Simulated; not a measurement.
# YTe: energy over volume and cell shape

Aim: map the energy of YTe (Fm-3m, No. 225; 2 atoms in the cell) over two coordinates, and find its wells, ridges and stiffness.

Method: DFT PBE, scalar-relativistic, plane waves, PAW.

4 further runs of the same task are left out: 4 set aside as unsound or not needed.

## (1) The starting structure

The structure is cubic, space group Fm-3m (No. 225). The conventional cell has a = 6.168 Å, b = 6.168 Å, c = 6.168 Å, α = 90.00°, β = 90.00°, γ = 90.00°. Y (site symmetry m-3m) has 6 Te at 3.08 Å as nearest neighbours. Te (site symmetry m-3m) is surrounded by 6 Y at 3.08 Å.

Coordinates:

```cif
data_structure
_symmetry_space_group_name_H-M 'P 1'
_symmetry_Int_Tables_number 1
_cell_length_a 4.3614
_cell_length_b 4.3614
_cell_length_c 4.3614
_cell_angle_alpha 60.000
_cell_angle_beta 60.000
_cell_angle_gamma 60.000
_cell_volume 58.66
loop_
_atom_site_label
_atom_site_type_symbol
_atom_site_fract_x
_atom_site_fract_y
_atom_site_fract_z
_atom_site_occupancy
Y1 Y 0.00000 0.00000 0.00000 1
Te1 Te 0.50000 0.50000 0.50000 1
```

This cell was relaxed beforehand with the same method: volume 29.33 Å³/atom, gap on the mesh none (metal).

## (2) Reference run

Input file input.yaml:

```yaml
crystal:
  lattice:
    - [0.0, 3.0839990442, 3.0839990442]
    - [3.0839990442, 0.0, 3.0839990442]
    - [3.0839990442, 3.0839990442, 0.0]
  atoms:
    - { symbol: "Y", position: [0.0, 0.0, 0.0] }
    - { symbol: Te, position: [0.5, 0.5, 0.5] }
basis:
  ecutwfc: 420
kpoints:
  mp_grid: { grid: [14, 14, 14] }
hamiltonian:
  xc: pbe
scf:
  occupations: { method: gaussian, width: 0.15 }
output:
  forces: true
  stress: true
  eigenvalues: true
  write_density: true
  write_potential: true
  elf: true
  volumetric_format: npy
```

Command:

```
dft run input.yaml --threads 1 --pin off --max-ram 2048MiB --backend cpu --events-out ev --progress --plain --runs-dir out
```

Log (excerpt; [...] marks lines left out):

```text
Warning: RAYON_NUM_THREADS=1 ignored (pool sized by the plan → 1); use --threads N
[...]
Pseudopotentials: kind: paw
Pseudopotential: Y, paw, valence charge 11, recommended cutoff 420 eV (normal), Y.paw
Pseudopotential: Te, paw, valence charge 16, recommended cutoff 420 eV (normal), Te.paw
Functional definition: PBE
[...]
Crystal: 2 atoms, lattice volume = 58.664 Å³
Basis set: ecut = 420 eV, 1139 PW (Γ), exchange–correlation on 60×60×60 points (8 copies of the dense FFT grid, shifted against one another)
Bands: 18, of which v1, the nominal top of the filled ones, is band 14 counted from 1 (13 counted from 0)
Symmetry: 48 space group operations
Space group: Fm-3m (ITA 225), of the structure as read, at distance tolerance 3.9e-5 Å
k-points: 104 of 2744
[...]
SCF iter   1: F=—  HF=-10831.275344 eV  |F-HF|=—  |Δ(HF+E_count)|=         —  Δρ=1.09e-3  dr2=8.90e-4  ethr=1.77e-3  ⟨swp⟩=6.0  Hψ=20923  notcnv=0
[...]
SCF iter   6: F=-10831.274290 eV  HF=-10831.274290 eV  |F-HF|=6.92e-9  |Δ(HF+E_count)|=   3.38e-8  Δρ=4.85e-6  dr2=1.10e-8  ethr=3.70e-10  ⟨swp⟩=10.8  Hψ=15778  notcnv=0
[...]
SCF converged after 6 iterations
Free energy (F): -10831.274290 eV
[...]
E sigma→0 (E₀):  -10831.266956 eV
Entropy (-TS):   -0.014669 eV (-7.335 meV/atom)
Fermi energy:    11.879323 eV
[...]
--- Forces (eV/Å), atoms counted from 1 ---
  atom   1  Y     -0.00000000     0.00000000    -0.00000000
  atom   2  Te     0.00000000     0.00000000    -0.00000000
[...]
--- Stress (GPa, compression-positive) ---
        0.045882      -0.000000       0.000000
        0.000000       0.045882      -0.000000
       -0.000000       0.000000       0.045882
  P = ⅓ Tr σ = 0.0459 GPa (0.459 kbar)
--- Band table (eV; the first three rows and the last of 104) ---
  k-point 0: bands = ["-32.0277", "-25.9985", "-25.9985", "-25.9733", "-25.9733", "-25.9733", "-12.0157", "-12.0157", "-12.0157", "-1.2798", "9.6035", "9.6035", "9.6035", "11.6273", "11.6273", "11.6273", "12.1892", "12.1892", "13.1136", "17.1059", "21.9759", "21.9759"]
[...]
```

Wall time 4.3 s (1 thread of Intel Xeon 6975P-C (Granite Rapids), shared host); peak memory 0.46 GiB.

The maps below are laid out on this run's own conventional cell (a, b, c = 6.168, 6.168, 6.168 Å).

Density in a lattice plane of the grid's cell (edges 6.17 and 6.17 Å, at 0.000 of the third edge), which holds Y and Te.

Values in e/Å³, 12 rows by 12 columns:
```
 3.07  1.79  0.30  0.17  0.44  2.06  6.22  2.06  0.44  0.17  0.30  1.79
 0.53  0.30  0.11  0.10  0.21  0.44  0.60  0.44  0.21  0.10  0.11  0.30
 0.22  0.17  0.10  0.08  0.10  0.17  0.22  0.17  0.10  0.08  0.10  0.17
 0.60  0.44  0.21  0.10  0.11  0.30  0.53  0.30  0.11  0.10  0.21  0.44
 6.22  2.06  0.44  0.17  0.30  1.79  3.07  1.79  0.30  0.17  0.44  2.06
17.58  6.22  0.60  0.22  0.53  3.07  3.10  3.07  0.53  0.22  0.60  6.22
 6.22  2.06  0.44  0.17  0.30  1.79  3.07  1.79  0.30  0.17  0.44  2.06
 0.60  0.44  0.21  0.10  0.11  0.30  0.53  0.30  0.11  0.10  0.21  0.44
 0.22  0.17  0.10  0.08  0.10  0.17  0.22  0.17  0.10  0.08  0.10  0.17
 0.53  0.30  0.11  0.10  0.21  0.44  0.60  0.44  0.21  0.10  0.11  0.30
 3.07  1.79  0.30  0.17  0.44  2.06  6.22  2.06  0.44  0.17  0.30  1.79
 3.10  3.07  0.53  0.22  0.60  6.22 17.58  6.22  0.60  0.22  0.53  3.07
```
Columns run along the first of these edges and rows up along the second, over one cell in 12 and 12 even steps from the bottom left corner. Atoms in the plane (fractional): Y at (0.00, 0.00), Y at (0.50, 0.50), Te at (0.00, 0.50), Te at (0.50, 0.00).

ELF in the same plane.

Values, 12 rows by 12 columns:
```
0.82 0.82 0.24 0.36 0.62 0.37 0.14 0.37 0.62 0.36 0.24 0.83
0.41 0.24 0.08 0.27 0.64 0.62 0.58 0.62 0.64 0.27 0.08 0.24
0.37 0.36 0.27 0.18 0.27 0.36 0.37 0.36 0.27 0.18 0.27 0.36
0.58 0.62 0.64 0.27 0.08 0.24 0.41 0.24 0.08 0.27 0.64 0.62
0.14 0.37 0.62 0.36 0.24 0.82 0.82 0.83 0.24 0.36 0.62 0.37
0.39 0.14 0.58 0.37 0.41 0.82 0.33 0.82 0.41 0.37 0.58 0.14
0.14 0.37 0.62 0.36 0.24 0.83 0.82 0.82 0.24 0.36 0.62 0.37
0.58 0.62 0.64 0.27 0.08 0.24 0.41 0.24 0.08 0.27 0.64 0.62
0.37 0.36 0.27 0.18 0.27 0.36 0.37 0.36 0.27 0.18 0.27 0.36
0.41 0.24 0.08 0.27 0.64 0.62 0.58 0.62 0.64 0.27 0.08 0.24
0.82 0.83 0.24 0.36 0.62 0.37 0.14 0.37 0.62 0.36 0.24 0.82
0.33 0.82 0.41 0.37 0.58 0.14 0.39 0.14 0.58 0.37 0.41 0.82
```
Columns run along the first of these edges and rows up along the second, over one cell in 12 and 12 even steps from the bottom left corner. Atoms in the plane (fractional): Y at (0.00, 0.00), Y at (0.50, 0.50), Te at (0.00, 0.50), Te at (0.50, 0.00).

Both are smooth fields of the valence electrons: close to the nuclei they are not physical.

Outside the cores ELF peaks at 0.69 beside Te, off the lines to its neighbours, 1.3 Å from Te.

## (3) The grid

The energy is mapped over volume and the cell's shape.

The axes are (1) volume per atom: 5 values from 24.64 to 34.02 Å³; (2) c/a of the conventional cell: 7 values from 0.598 to 1.109.

Nothing else is relaxed (symmetry fixes all fractional coordinates). Energies count from the relaxed crystal. Points are written as (first, second).

Below, 8 of the grid's runs; all are launched alike.

## (4) Point (24.64 Å³, 0.598)

Input file input.yaml:

```yaml
crystal:
  lattice:
    - [0.0, 3.4546508633, 2.0644993559]
    - [3.4546508633, 0.0, 2.0644993559]
    - [3.4546508633, 3.4546508633, 0.0]
  atoms:
    - { symbol: "Y", position: [0.0, 0.0, 0.0] }
    - { symbol: Te, position: [0.5, 0.5, 0.5] }
basis:
  ecutwfc: 420
kpoints:
  mp_grid: { grid: [14, 14, 14] }
hamiltonian:
  xc: pbe
scf:
  occupations: { method: gaussian, width: 0.15 }
output:
  forces: true
  stress: true
  eigenvalues: true
```

Command:

```
dft run input.yaml --threads 1 --pin off --max-ram 2048MiB --backend cpu --events-out ev --progress --plain --runs-dir out
```

Log (excerpt; [...] marks lines left out):

```text
Warning: RAYON_NUM_THREADS=1 ignored (pool sized by the plan → 1); use --threads N
[...]
[... 4 set-up lines as earlier in the session ...]
[...]
Crystal: 2 atoms, lattice volume = 49.278 Å³
Basis set: ecut = 420 eV, 987 PW (Γ), exchange–correlation on 54×54×72 points (8 copies of the dense FFT grid, shifted against one another)
Bands: 18, of which v1, the nominal top of the filled ones, is band 14 counted from 1 (13 counted from 0)
Symmetry: 16 space group operations
Space group: I4/mmm (ITA 139), of the structure as read, at distance tolerance 3.7e-5 Å
k-points: 244 of 2744
[...]
SCF iter   1: F=—  HF=-10817.282743 eV  |F-HF|=—  |Δ(HF+E_count)|=         —  Δρ=1.32e-2  dr2=5.28e-2  ethr=1.77e-3  ⟨swp⟩=5.9  Hψ=24433  notcnv=0
[...]
SCF iter   7: F=-10817.275368 eV  HF=-10817.275368 eV  |F-HF|=9.68e-10  |Δ(HF+E_count)|=   3.82e-7  Δρ=8.45e-6  dr2=3.42e-8  ethr=3.70e-10  ⟨swp⟩=4.8  Hψ=20548  notcnv=0
[...]
SCF converged after 7 iterations
Free energy (F): -10817.275368 eV
[...]
E sigma→0 (E₀):  -10817.266162 eV
Entropy (-TS):   -0.018411 eV (-9.206 meV/atom)
Fermi energy:    14.017536 eV
[...]
--- Forces (eV/Å), atoms counted from 1 ---
  atom   1  Y     -0.00000000    -0.00000000    -0.00000000
  atom   2  Te     0.00000000    -0.00000000    -0.00000000
[...]
--- Stress (GPa, compression-positive) ---
       -8.526131       0.000000      -0.000000
        0.000000      -8.526131      -0.000000
       -0.000000      -0.000000     301.881502
  P = ⅓ Tr σ = 94.9431 GPa (949.431 kbar)
--- Band table (eV; the first three rows and the last of 244) ---
  k-point 0: bands = ["-29.8232", "-25.1842", "-25.1842", "-24.8794", "-24.7114", "-24.7032", "-11.5235", "-8.9372", "-8.9372", "0.0090", "11.4840", "11.4840", "11.5190", "13.0685", "13.0685", "13.1195", "16.8554", "17.8008"]
[...]
```

Wall time 5.6 s (1 thread of Intel Xeon 6975P-C (Granite Rapids), shared host); peak memory 0.53 GiB.

On the map this point reads 6999 meV/atom.

## (5) Grid point (24.64 Å³, 0.902)

Edit input.yaml of step 4 so:

```diff
@@ -2,5 +2,5 @@
   lattice:
-    - [0.0, 3.4546508633, 2.0644993559]
-    - [3.4546508633, 0.0, 2.0644993559]
-    - [3.4546508633, 3.4546508633, 0.0]
+    - [0.0, 3.0114344774, 2.7169161855]
+    - [3.0114344774, 0.0, 2.7169161855]
+    - [3.0114344774, 3.0114344774, 0.0]
   atoms:
```

Command:

```
dft run input.yaml --threads 1 --pin off --max-ram 2048MiB --backend cpu --events-out ev --progress --plain --runs-dir out
```

Log (excerpt; [...] marks lines left out):

```text
[...]
SCF converged after 6 iterations
Free energy (F): -10830.522574 eV
[...]
E sigma→0 (E₀):  -10830.517180 eV
Entropy (-TS):   -0.010789 eV (-5.394 meV/atom)
Fermi energy:    14.386834 eV
[...]
--- Forces (eV/Å), atoms counted from 1 ---
  atom   1  Y     -0.00000000     0.00000000    -0.00000000
  atom   2  Te     0.00000000     0.00000000     0.00000000
[...]
--- Stress (GPa, compression-positive) ---
        7.000743       0.000000       0.000000
        0.000000       7.000743       0.000000
        0.000000       0.000000      42.682816
  P = ⅓ Tr σ = 18.8948 GPa (188.948 kbar)
--- Band table (eV; the first three rows and the last of 244) ---
  k-point 0: bands = ["-28.9216", "-23.6034", "-23.5878", "-23.5566", "-23.5537", "-23.5537", "-9.0793", "-8.9545", "-8.9545", "0.5858", "12.2440", "12.2440", "12.7264", "13.7258", "13.7258", "14.5199", "14.5605", "14.6252", "17.7032", "19.6427", "25.3136", "25.3136"]
[...]
```

Run time: 6.8 s. Hardware: 1 thread of Intel Xeon 6975P-C (Granite Rapids), shared host; peak memory 0.56 GiB.

Energy on the map's scale: 376 meV/atom.

## (6) Point (24.64 Å³, 0.734)

Edit input.yaml of step 5 so:

```diff
@@ -2,5 +2,5 @@
   lattice:
-    - [0.0, 3.0114344774, 2.7169161855]
-    - [3.0114344774, 0.0, 2.7169161855]
-    - [3.0114344774, 3.0114344774, 0.0]
+    - [0.0, 3.2253970404, 2.3684090468]
+    - [3.2253970404, 0.0, 2.3684090468]
+    - [3.2253970404, 3.2253970404, 0.0]
   atoms:
```

Command:

```
dft run input.yaml --threads 1 --pin off --max-ram 2048MiB --backend cpu --events-out ev --progress --plain --runs-dir out
```

Log (excerpt; [...] marks lines left out):

```text
Warning: RAYON_NUM_THREADS=1 ignored (pool sized by the plan → 1); use --threads N
[...]
[... 4 set-up lines as earlier in the session ...]
[...]
Crystal: 2 atoms, lattice volume = 49.278 Å³
Basis set: ecut = 420 eV, 959 PW (Γ), exchange–correlation on 54×54×64 points (8 copies of the dense FFT grid, shifted against one another)
Bands: 18, of which v1, the nominal top of the filled ones, is band 14 counted from 1 (13 counted from 0)
[... 2 set-up lines as earlier in the session ...]
k-points: 244 of 2744
[...]
SCF iter   1: F=—  HF=-10826.814228 eV  |F-HF|=—  |Δ(HF+E_count)|=         —  Δρ=3.35e-3  dr2=4.22e-3  ethr=1.77e-3  ⟨swp⟩=5.6  Hψ=23746  notcnv=0
[...]
SCF iter   6: F=-10826.814251 eV  HF=-10826.814251 eV  |F-HF|=4.78e-9  |Δ(HF+E_count)|=   9.47e-8  Δρ=1.09e-5  dr2=6.48e-8  ethr=3.70e-10  ⟨swp⟩=7.3  Hψ=21521  notcnv=0
[...]
SCF converged after 6 iterations
Free energy (F): -10826.814251 eV
[...]
E sigma→0 (E₀):  -10826.806991 eV
Entropy (-TS):   -0.014519 eV (-7.259 meV/atom)
Fermi energy:    14.254435 eV
[...]
--- Forces (eV/Å), atoms counted from 1 ---
  atom   1  Y      0.00000000     0.00000000     0.00000000
  atom   2  Te     0.00000000    -0.00000000     0.00000000
[...]
--- Stress (GPa, compression-positive) ---
       -3.971231       0.000000       0.000000
        0.000000      -3.971231       0.000000
        0.000000       0.000000     146.386701
  P = ⅓ Tr σ = 46.1481 GPa (461.481 kbar)
--- Band table (eV; the first three rows and the last of 244) ---
  k-point 0: bands = ["-28.8551", "-23.9499", "-23.8809", "-23.8809", "-23.8041", "-23.7858", "-9.6482", "-8.7650", "-8.7650", "0.3679", "11.9432", "11.9432", "13.0049", "13.3380", "13.3380", "13.8948", "14.3768", "15.9649"]
[...]
```

It took 5.3 s on 1 thread of Intel Xeon 6975P-C (Granite Rapids), shared host; peak memory 0.52 GiB.

Energy on the map's scale: 2230 meV/atom.

(Continued in part 2 of 2.)
